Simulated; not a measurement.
# C2H6SSi: a few dozen steps of dynamics

What does C2H6SSi do in its first 50 fs with a Nosé-Hoover thermostat, with the temperature set to 1000 K?

The runs use an electronic-structure code, Gaussian basis; r2SCAN/6-31G*.

## (1) Structure used throughout

The structure was relaxed beforehand with PBE0-D4 in a triple-zeta def2 set.

10 atoms, charge 0, spin multiplicity 1.

Atoms are counted from 1 here; the program's logs count them from 0.

Bond lengths: Si1–C2 1.901 Å, Si1–H5 1.482 Å, Si1–H6 1.486 Å, Si1–H7 1.486 Å, C2–C3 1.471 Å, C2–H8 1.095 Å, C2–H9 1.092 Å, C3–S4 1.614 Å, C3–H10 1.094 Å. Angles: C2–Si1–H5 109.2°, C2–Si1–H6 108.7°, C2–Si1–H7 109.5°, H5–Si1–H6 110.3°, H5–Si1–H7 109.7°, H6–Si1–H7 109.3°, Si1–C2–C3 109.3°, Si1–C2–H8 106.6°, Si1–C2–H9 107.4°, C3–C2–H8 111.4°, C3–C2–H9 111.6°, H8–C2–H9 110.3°, C2–C3–S4 126.3°, C2–C3–H10 114.7°, S4–C3–H10 119.0°.

## (2) The run

Input file in.yaml:

```yaml
crystal:
  periodic: [false, false, false]
  atoms:
    - {symbol: Si, position_ang: [-1.098619, 0.711047, -0.139140]}
    - {symbol: C, position_ang: [0.234955, -0.392293, 0.647946]}
    - {symbol: C, position_ang: [1.253326, -0.718890, -0.362295]}
    - {symbol: S, position_ang: [2.658272, 0.044283, -0.582944]}
    - {symbol: H, position_ang: [-0.492042, 2.005634, -0.530971]}
    - {symbol: H, position_ang: [-2.183453, 0.929248, 0.852610]}
    - {symbol: H, position_ang: [-1.657452, 0.035258, -1.338319]}
    - {symbol: H, position_ang: [-0.275283, -1.292140, 1.007752]}
    - {symbol: H, position_ang: [0.662672, 0.161153, 1.486661]}
    - {symbol: H, position_ang: [0.980724, -1.534601, -1.038299]}
basis:
  gaussian: {orbitals: "6-31G*"}
hamiltonian: {xc: {name: r2SCAN}}
md: {timestep: 1 fs, n_steps: 50, ensemble: nvt_nose_hoover, temperature: 1000, initial_velocities: maxwell_boltzmann, seed: 227}
```

Launch:

```bash
dft run in.yaml --threads 2 --pin off --events-out ev --progress --plain --max-ram 4352MiB
```

The program printed, cut to the lines that bear on the results:

```text
Functional definition: r2SCAN
  name "r2SCAN"
  cite "Furness, Kaplan, Ning, Perdew & Sun, J. Phys. Chem. Lett. 11, 8208 (2020) doi:10.1021/acs.jpclett.0c02405"
  cite "Furness, Kaplan, Ning, Perdew & Sun, J. Phys. Chem. Lett. 11, 9248 (2020) doi:10.1021/acs.jpclett.0c03077"
  parent r2scan
[...]
1014 factors; their error is unknown
[...]
mean field -20880.23979320 eV, -767.3346592651 hartree, gradient 3.3e-5 eV, S^2 0.000000; 0 other end points of the search recorded, 0 dependent functions left out
[...]
reference -20880.23980298 eV, -767.3346596245 hartree; 24, 24 occupied and 56, 56 virtual orbitals, 1014 factors
md step     0: t =     0.00 fs  T =  1000.0 K  F+E_penalty+E_count = -20880.23979320 eV  E_kin = 1.034080 eV  conserved = -20879.20571321 eV  (28 SCF iters)
[...]
md step    12: t =    12.00 fs  T =   742.7 K  F+E_penalty+E_count = -20879.96782916 eV  E_kin = 0.767968 eV  conserved = -20879.20253809 eV  (30 SCF iters)
[...]
md step    24: t =    24.00 fs  T =   320.8 K  F+E_penalty+E_count = -20879.51510422 eV  E_kin = 0.331767 eV  conserved = -20879.19646072 eV  (31 SCF iters)
[...]
md step    36: t =    36.00 fs  T =   567.4 K  F+E_penalty+E_count = -20879.75729462 eV  E_kin = 0.586748 eV  conserved = -20879.20135516 eV  (30 SCF iters)
[...]
md step    48: t =    48.00 fs  T =   293.6 K  F+E_penalty+E_count = -20879.44167740 eV  E_kin = 0.303615 eV  conserved = -20879.19722178 eV  (30 SCF iters)
[...]
md step    49: t =    49.00 fs  T =   278.4 K  F+E_penalty+E_count = -20879.42246707 eV  E_kin = 0.287894 eV  conserved = -20879.19519735 eV  (30 SCF iters)
[...]
md step    50: t =    50.00 fs  T =   327.8 K  F+E_penalty+E_count = -20879.47165305 eV  E_kin = 0.338932 eV  conserved = -20879.19494935 eV  (29 SCF iters)
Total energy: -20879.47166287 eV, -767.3064309961 hartree
Atom 0 at    -1.104407     0.716354    -0.152044 Å, force     0.904612    -0.657947     0.098097 eV/Å
Atom 1 at     0.275186    -0.365264     0.715256 Å, force    -0.773270     0.891965    -0.060824 eV/Å
Atom 2 at     1.302380    -0.654790    -0.355346 Å, force    -5.958210    -4.289547     2.336029 eV/Å
Atom 3 at     2.624547     0.009089    -0.607068 Å, force     6.265019     3.612637    -1.318468 eV/Å
Atom 4 at    -0.643101     2.096510     0.126040 Å, force    -0.444733     0.225111    -0.044147 eV/Å
Atom 5 at    -2.380965     0.232869     0.431129 Å, force    -0.216755     0.419725     0.011101 eV/Å
Atom 6 at    -1.077105     0.452562    -1.616517 Å, force    -0.148388     0.064413     0.009047 eV/Å
Atom 7 at    -0.290877    -1.259945     1.020687 Å, force     0.421568    -0.042966     0.039873 eV/Å
Atom 8 at     0.532100     0.280529     1.628335 Å, force     0.315893    -1.046565    -1.300903 eV/Å
Atom 9 at     1.065126    -1.612308    -0.908277 Å, force    -0.365736     0.823173     0.230194 eV/Å
Dipole moment:    -0.537773    -0.125128     0.190026 e Å
```

Wall time 2.5 min (2 threads of Arm Neoverse V1, shared host); peak memory 0.44 GiB.

## (3) The trajectory

Every 4 steps, with energies from the start:

| time (fs) | T (K) | potential (meV) | conserved (meV) | C2–C3 (Å) |
| --- | --- | --- | --- | --- |
| 0.0 | 1000 | 0.0 | 0.00 | 1.471 |
| 4.0 | 475 | 548.8 | 6.29 | 1.364 |
| 8.0 | 210 | 828.8 | 10.95 | 1.358 |
| 12.0 | 743 | 272.0 | 3.17 | 1.463 |
| 16.0 | 718 | 303.3 | 4.79 | 1.574 |
| 20.0 | 425 | 612.0 | 7.10 | 1.643 |
| 24.0 | 321 | 724.7 | 9.25 | 1.659 |
| 28.0 | 422 | 622.3 | 7.60 | 1.615 |
| 32.0 | 538 | 505.4 | 4.40 | 1.532 |
| 36.0 | 567 | 482.5 | 4.36 | 1.433 |
| 40.0 | 561 | 502.3 | 8.93 | 1.383 |
| 44.0 | 624 | 442.9 | 3.22 | 1.431 |
| 48.0 | 294 | 798.1 | 8.49 | 1.497 |

Positions (Å) and forces (eV/Å) at 50.0 fs:

```xyz
10

Si   -1.104    0.716   -0.152    0.905   -0.658    0.098
C     0.275   -0.365    0.715   -0.773    0.892   -0.061
C     1.302   -0.655   -0.355   -5.958   -4.290    2.336
S     2.625    0.009   -0.607    6.265    3.613   -1.318
H    -0.643    2.097    0.126   -0.445    0.225   -0.044
H    -2.381    0.233    0.431   -0.217    0.420    0.011
H    -1.077    0.453   -1.617   -0.148    0.064    0.009
H    -0.291   -1.260    1.021    0.422   -0.043    0.040
H     0.532    0.281    1.628    0.316   -1.047   -1.301
H     1.065   -1.612   -0.908   -0.366    0.823    0.230
```

## (4) What came out

| quantity | value |
| --- | --- |
| length | 50 steps of 1.0 fs |
| temperature, first and last frame | 1000, 328 K |
| temperature, second half | mean 491 K, from 278 to 689 K |
| swing of the potential | 887 meV |
| largest change of the conserved energy | 12.19 meV |
| range of C2–C3 | 1.343 to 1.661 Å |

From 1000 K at the start the temperature swings between 155 and 1000 K: with 10 atoms it has no steady value yet; starting near a minimum, about half of the kinetic energy flows into the potential. The conserved energy moves by 12.19 meV, 1.4 % of the potential's swing, so the step is short enough for this stretch. C2–C3 swings most, by 0.32 Å; no bond breaks. A run of 50 fs gives no averages.
